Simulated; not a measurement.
# CH6AlNOS: single points with varied inputs

How do the results and run time of CH6AlNOS respond when the settings are drawn wide?

Method: the settings change from run to run; program: unnamed code, Gaussian basis.

## Step 1: The molecule

The structure was relaxed beforehand with PBE0-D4 in a triple-zeta def2 set.

SMILES `C[NH][Al]([OH])[SH]`, 11 atoms, charge 0, spin multiplicity 1.

Atoms are counted from 1 here; the program's logs count them from 0.

Bond lengths: C1–N2 1.447 Å, C1–H6 1.096 Å, C1–H7 1.093 Å, C1–H8 1.096 Å, N2–Al3 1.757 Å, N2–H9 1.008 Å, Al3–O4 1.692 Å, Al3–S5 2.189 Å, O4–H10 0.954 Å, S5–H11 1.344 Å. Angles: N2–C1–H6 112.4°, N2–C1–H7 110.2°, N2–C1–H8 112.4°, H6–C1–H7 106.9°, H6–C1–H8 107.8°, H7–C1–H8 106.9°, C1–N2–Al3 128.0°, C1–N2–H9 112.5°, Al3–N2–H9 119.5°, N2–Al3–O4 118.2°, N2–Al3–S5 118.0°, O4–Al3–S5 123.8°, Al3–O4–H10 125.6°, Al3–S5–H11 93.3°.

Coordinates:

```xyz
11
charge 0, multiplicity 1
C    -0.4031   -0.4573    1.8188
N     0.5828   -0.1983    0.7922
Al    0.3064    0.2176   -0.8926
O     1.6537    0.4694   -1.8850
S    -1.7633    0.3811   -1.5859
H    -0.3338    0.2513    2.6527
H    -1.4109   -0.3642    1.4056
H    -0.3201   -1.4698    2.2312
H     1.5277   -0.2783    1.1352
H     1.6258    0.7006   -2.8099
H    -1.3998    0.6907   -2.8417
```

## Step 2: r2SCAN/6-31G

Options: D3(BJ) with three-body dispersion.

in.yaml

```yaml
crystal:
  periodic: [false, false, false]
  atoms:
    - {symbol: C, position_ang: [-0.403145, -0.457253, 1.818785]}
    - {symbol: N, position_ang: [0.582786, -0.198300, 0.792183]}
    - {symbol: Al, position_ang: [0.306354, 0.217620, -0.892618]}
    - {symbol: O, position_ang: [1.653702, 0.469434, -1.884976]}
    - {symbol: S, position_ang: [-1.763336, 0.381053, -1.585907]}
    - {symbol: H, position_ang: [-0.333787, 0.251252, 2.652724]}
    - {symbol: H, position_ang: [-1.410855, -0.364184, 1.405588]}
    - {symbol: H, position_ang: [-0.320079, -1.469753, 2.231191]}
    - {symbol: H, position_ang: [1.527693, -0.278304, 1.135162]}
    - {symbol: H, position_ang: [1.625826, 0.700586, -2.809874]}
    - {symbol: H, position_ang: [-1.399759, 0.690749, -2.841656]}
basis:
  gaussian: {orbitals: 6-31G}
hamiltonian: {xc: {name: r2SCAN}, dispersion: d3bjatm}
```

Launch:

```
$ dft run in.yaml --threads 4 --pin off --events-out ev --progress --plain --max-ram 10444MiB
```

Standard output:

```text
Functional definition: r2SCAN
  name "r2SCAN"
  cite "Furness, Kaplan, Ning, Perdew & Sun, J. Phys. Chem. Lett. 11, 8208 (2020) doi:10.1021/acs.jpclett.0c02405"
  cite "Furness, Kaplan, Ning, Perdew & Sun, J. Phys. Chem. Lett. 11, 9248 (2020) doi:10.1021/acs.jpclett.0c03077"
  parent r2scan
  parameter k0 = 0.174
  parameter k1 = 0.065
  parameter a1 = 4.9479
  exchange = r2scan_x(k0 = k0, k1 = k1, a1 = a1)
  correlation = r2scan_c
805 factors; integrals over basis functions are off by at most 2.9e-4 eV
mean field evaluation 1: about -22086.7085 eV, gradient 8.0e1 eV
mean field evaluation 2: about -22048.7775 eV, gradient 1.5e2 eV
mean field evaluation 4: about -22099.5604 eV, gradient 9.0e0 eV
mean field evaluation 8: about -22099.7969 eV, gradient 2.7e-1 eV
mean field -22099.79706845 eV, -812.1525624851 hartree, gradient 4.7e-5 eV, S^2 0.000000; 0 other end points of the search recorded, 0 dependent functions left out
reference -22099.79708133 eV, -812.1525629582 hartree; 28, 28 occupied and 37, 37 virtual orbitals, 805 factors
Total energy: -22099.86339147 eV, -812.1549998110 hartree
```

Wall time 6 s (4 threads, shared host).

## Step 3: B3LYP5/cc-pVTZ

Set apart from the defaults: charge +1, multiplicity 2, restricted open-shell orbitals.

in.yaml: that of step 2 with these lines changed.

```diff
@@ -15,3 +15,6 @@
 basis:
-  gaussian: {orbitals: 6-31G}
-hamiltonian: {xc: {name: r2SCAN}, dispersion: d3bjatm}
+  gaussian: {orbitals: cc-pVTZ}
+total_charge: 1
+magnetization: {spin_polarized: false, initial_magnetization: 1}
+hamiltonian: {xc: {name: B3LYP5}}
+output: {forces: true}
```

Launched as before.

Standard output, shortened:

```text
Functional definition: B3LYP5
  name "B3LYP5"
  cite "Stephens, Devlin, Chabalowski & Frisch, J. Phys. Chem. 98, 11623 (1994) doi:10.1021/j100096a001"
  cite "Becke, Phys. Rev. A 38, 3098 (1988) doi:10.1103/PhysRevA.38.3098"
  cite "Lee, Yang & Parr, Phys. Rev. B 37, 785 (1988) doi:10.1103/PhysRevB.37.785"
  cite "Vosko, Wilk & Nusair, Can. J. Phys. 58, 1200 (1980) doi:10.1139/p80-159"
[...]
1435 factors; their error is unknown
[...]
mean field -22097.21630726 eV, -812.0577212607 hartree, gradient 4.7e-5 eV, S^2 0.750000; 3 other end points of the search recorded, 0 dependent functions left out
[...]
reference -22097.21657794 eV, -812.0577312078 hartree; 28, 27 occupied and 214, 215 virtual orbitals, 1435 factors
Total energy: -22097.21657794 eV, -812.0577312078 hartree
Atom 0 at    -0.403145    -0.457253     1.818785 Å, force    -0.701947     0.109957    -0.495692 eV/Å
Atom 1 at     0.582786    -0.198300     0.792183 Å, force    -0.329985    -0.562901     2.275714 eV/Å
Atom 2 at     0.306354     0.217620    -0.892618 Å, force     0.143168     0.712282    -2.872414 eV/Å
Atom 3 at     1.653702     0.469434    -1.884976 Å, force    -0.346466    -0.196316     0.784803 eV/Å
Atom 4 at    -1.763336     0.381053    -1.585907 Å, force    -0.295542    -0.100950     0.399379 eV/Å
Atom 5 at    -0.333787     0.251252     2.652724 Å, force     0.341057    -0.025338     0.063445 eV/Å
Atom 6 at    -1.410855    -0.364184     1.405588 Å, force     0.145841     0.000740     0.011475 eV/Å
Atom 7 at    -0.320079    -1.469753     2.231191 Å, force     0.340365    -0.000501     0.070394 eV/Å
Atom 8 at     1.527693    -0.278304     1.135162 Å, force     0.492822    -0.050072     0.214144 eV/Å
Atom 9 at     1.625826     0.700586    -2.809874 Å, force     0.154341     0.070254    -0.280250 eV/Å
Atom 10 at    -1.399759     0.690749    -2.841656 Å, force     0.056346     0.042845    -0.170997 eV/Å
Dipole moment:     0.087895    -0.141955     0.575815 e Å
```

Wall time 58 s (4 threads, shared host); peak memory 1 GiB.

Largest force 2.963 eV/Å.

## Step 4: SVWN5/def2-TZVPP

Set apart from the defaults: atoms shaken by 0.03 Å, density fitting with def2-universal-jkfit, a point charge of -1.00 e beside it.

in.yaml

```yaml
crystal:
  periodic: [false, false, false]
  atoms:
    - {symbol: C, position_ang: [-0.381997, -0.472582, 1.789555]}
    - {symbol: N, position_ang: [0.591387, -0.138679, 0.791845]}
    - {symbol: Al, position_ang: [0.310123, 0.182503, -0.914503]}
    - {symbol: O, position_ang: [1.673218, 0.481373, -1.849239]}
    - {symbol: S, position_ang: [-1.743577, 0.340222, -1.570914]}
    - {symbol: H, position_ang: [-0.361468, 0.264376, 2.620292]}
    - {symbol: H, position_ang: [-1.432546, -0.408056, 1.420238]}
    - {symbol: H, position_ang: [-0.304570, -1.474547, 2.256863]}
    - {symbol: H, position_ang: [1.506253, -0.309796, 1.161536]}
    - {symbol: H, position_ang: [1.575769, 0.703643, -2.835049]}
    - {symbol: H, position_ang: [-1.407317, 0.727825, -2.855254]}
basis:
  gaussian: {orbitals: def2-TZVPP, fitting: {mean_field: def2-universal-jkfit}, point_charges: [{charge: -1.00, position_ang: [6.373, -0.094, 0.426]}]}
hamiltonian: {xc: {name: SVWN5}}
```

Same command.

Standard output:

```text
Functional definition: SVWN5
  name "SVWN5"
  cite "Dirac, Proc. Camb. Phil. Soc. 26, 376 (1930) doi:10.1017/S0305004100016108"
  cite "Slater, Phys. Rev. 81, 385 (1951) doi:10.1103/PhysRev.81.385"
  cite "Vosko, Wilk & Nusair, Can. J. Phys. 58, 1200 (1980) doi:10.1139/p80-159"
  exchange = slater_x
  correlation = vwn5_c
593 factors; integrals over basis functions are off by at most 1.3e0 eV
mean field evaluation 1: about -21987.1845 eV, gradient 1.0e2 eV
mean field evaluation 2: about -21839.7858 eV, gradient 2.4e2 eV
mean field evaluation 4: about -22006.0695 eV, gradient 2.4e1 eV
mean field evaluation 8: about -22007.4431 eV, gradient 4.8e-1 eV
mean field evaluation 16: about -22007.4441 eV, gradient 4.1e-4 eV
mean field -22007.44413046 eV, -808.7586546129 hartree, gradient 5.1e-5 eV, S^2 0.000000; 0 other end points of the search recorded, 0 dependent functions left out
reference -22007.44417526 eV, -808.7586562592 hartree; 28, 28 occupied and 233, 233 virtual orbitals, 593 factors
Total energy: -22007.44417526 eV, -808.7586562592 hartree
```

Wall time 7.5 s (4 threads, shared host).

## Step 5: RPA/cc-pVTZ-DK

Set apart from the defaults: charge +1, multiplicity 2, the search for lower states set to off.

in.yaml

```yaml
crystal:
  periodic: [false, false, false]
  atoms:
    - {symbol: C, position_ang: [-0.403145, -0.457253, 1.818785]}
    - {symbol: N, position_ang: [0.582786, -0.198300, 0.792183]}
    - {symbol: Al, position_ang: [0.306354, 0.217620, -0.892618]}
    - {symbol: O, position_ang: [1.653702, 0.469434, -1.884976]}
    - {symbol: S, position_ang: [-1.763336, 0.381053, -1.585907]}
    - {symbol: H, position_ang: [-0.333787, 0.251252, 2.652724]}
    - {symbol: H, position_ang: [-1.410855, -0.364184, 1.405588]}
    - {symbol: H, position_ang: [-0.320079, -1.469753, 2.231191]}
    - {symbol: H, position_ang: [1.527693, -0.278304, 1.135162]}
    - {symbol: H, position_ang: [1.625826, 0.700586, -2.809874]}
    - {symbol: H, position_ang: [-1.399759, 0.690749, -2.841656]}
basis:
  gaussian: {orbitals: cc-pVTZ-DK}
total_charge: 1
magnetization: {spin_polarized: true, initial_magnetization: 1}
hamiltonian: {xc: {name: HF}}
correlation: {method: rpa}
scf: {lower_state_search: off}
```

The command is unchanged.

Standard output, shortened:

```text
Functional definition: HF
  name "HF"
  cite "Fock, Z. Phys. 61, 126 (1930) doi:10.1007/BF01340294"
  parent pbe
[...]
1399 factors; integrals over basis functions are off by at most 1.0e-3 eV
[...]
mean field -22087.08704217 eV, -811.6854776346 hartree, gradient 3.0e-6 eV, S^2 0.762003; 0 other end points of the search recorded, 0 dependent functions left out
13 core orbitals not correlated: weight in the atoms' cores, before any rotation towards them, 1.000 or more for the frozen orbitals, at most 0.000 for the correlated occupied ones
reference -22087.08704217 eV, -811.6854776346 hartree; 15, 14 occupied and 214, 215 virtual orbitals, 1399 factors
Total energy: -22114.40424816 eV, -812.6893664385 hartree
Relativity: scalar
Checks for a lower state left out: stability, starts, cluster_reference, orbital_swaps, neighbouring_geometries, increment
```

It took 23 s on 4 threads, shared host.

⟨S²⟩ 0.762.

## Step 6: revPBE0/def2-TZVP

This run has charge +1, multiplicity 2, restricted open-shell orbitals, coordinates scaled by 1.25.

in.yaml

```yaml
crystal:
  periodic: [false, false, false]
  atoms:
    - {symbol: C, position_ang: [-0.503931, -0.571566, 2.273481]}
    - {symbol: N, position_ang: [0.728482, -0.247875, 0.990229]}
    - {symbol: Al, position_ang: [0.382943, 0.272025, -1.115772]}
    - {symbol: O, position_ang: [2.067127, 0.586792, -2.356220]}
    - {symbol: S, position_ang: [-2.204170, 0.476317, -1.982384]}
    - {symbol: H, position_ang: [-0.417233, 0.314065, 3.315905]}
    - {symbol: H, position_ang: [-1.763568, -0.455230, 1.756985]}
    - {symbol: H, position_ang: [-0.400099, -1.837192, 2.788988]}
    - {symbol: H, position_ang: [1.909617, -0.347880, 1.418952]}
    - {symbol: H, position_ang: [2.032283, 0.875733, -3.512343]}
    - {symbol: H, position_ang: [-1.749699, 0.863437, -3.552070]}
basis:
  gaussian: {orbitals: def2-TZVP}
total_charge: 1
magnetization: {spin_polarized: false, initial_magnetization: 1}
hamiltonian: {xc: {name: revPBE0}}
```

The command is unchanged.

Standard output, shortened:

```text
Functional definition: revPBE0
  name "revPBE0"
  cite "Zhang & Yang, Phys. Rev. Lett. 80, 890 (1998) doi:10.1103/PhysRevLett.80.890"
  cite "Adamo & Barone, J. Chem. Phys. 110, 6158 (1999) doi:10.1063/1.478522"
  cite "Perdew, Burke & Ernzerhof, Phys. Rev. Lett. 77, 3865 (1996) doi:10.1103/PhysRevLett.77.3865"
[...]
1300 factors; their error is unknown
[...]
mean field -22086.77708637 eV, -811.6740869689 hartree, gradient 1.3e-5 eV, S^2 0.750000; 4 other end points of the search recorded, 0 dependent functions left out
reference -22086.77713233 eV, -811.6740886580 hartree; 28, 27 occupied and 175, 176 virtual orbitals, 1300 factors
Total energy: -22086.77713233 eV, -811.6740886580 hartree
```

Wall time 51 s (4 threads, shared host); peak memory 0.73 GiB.

(Part 1 of 2 ends here.)
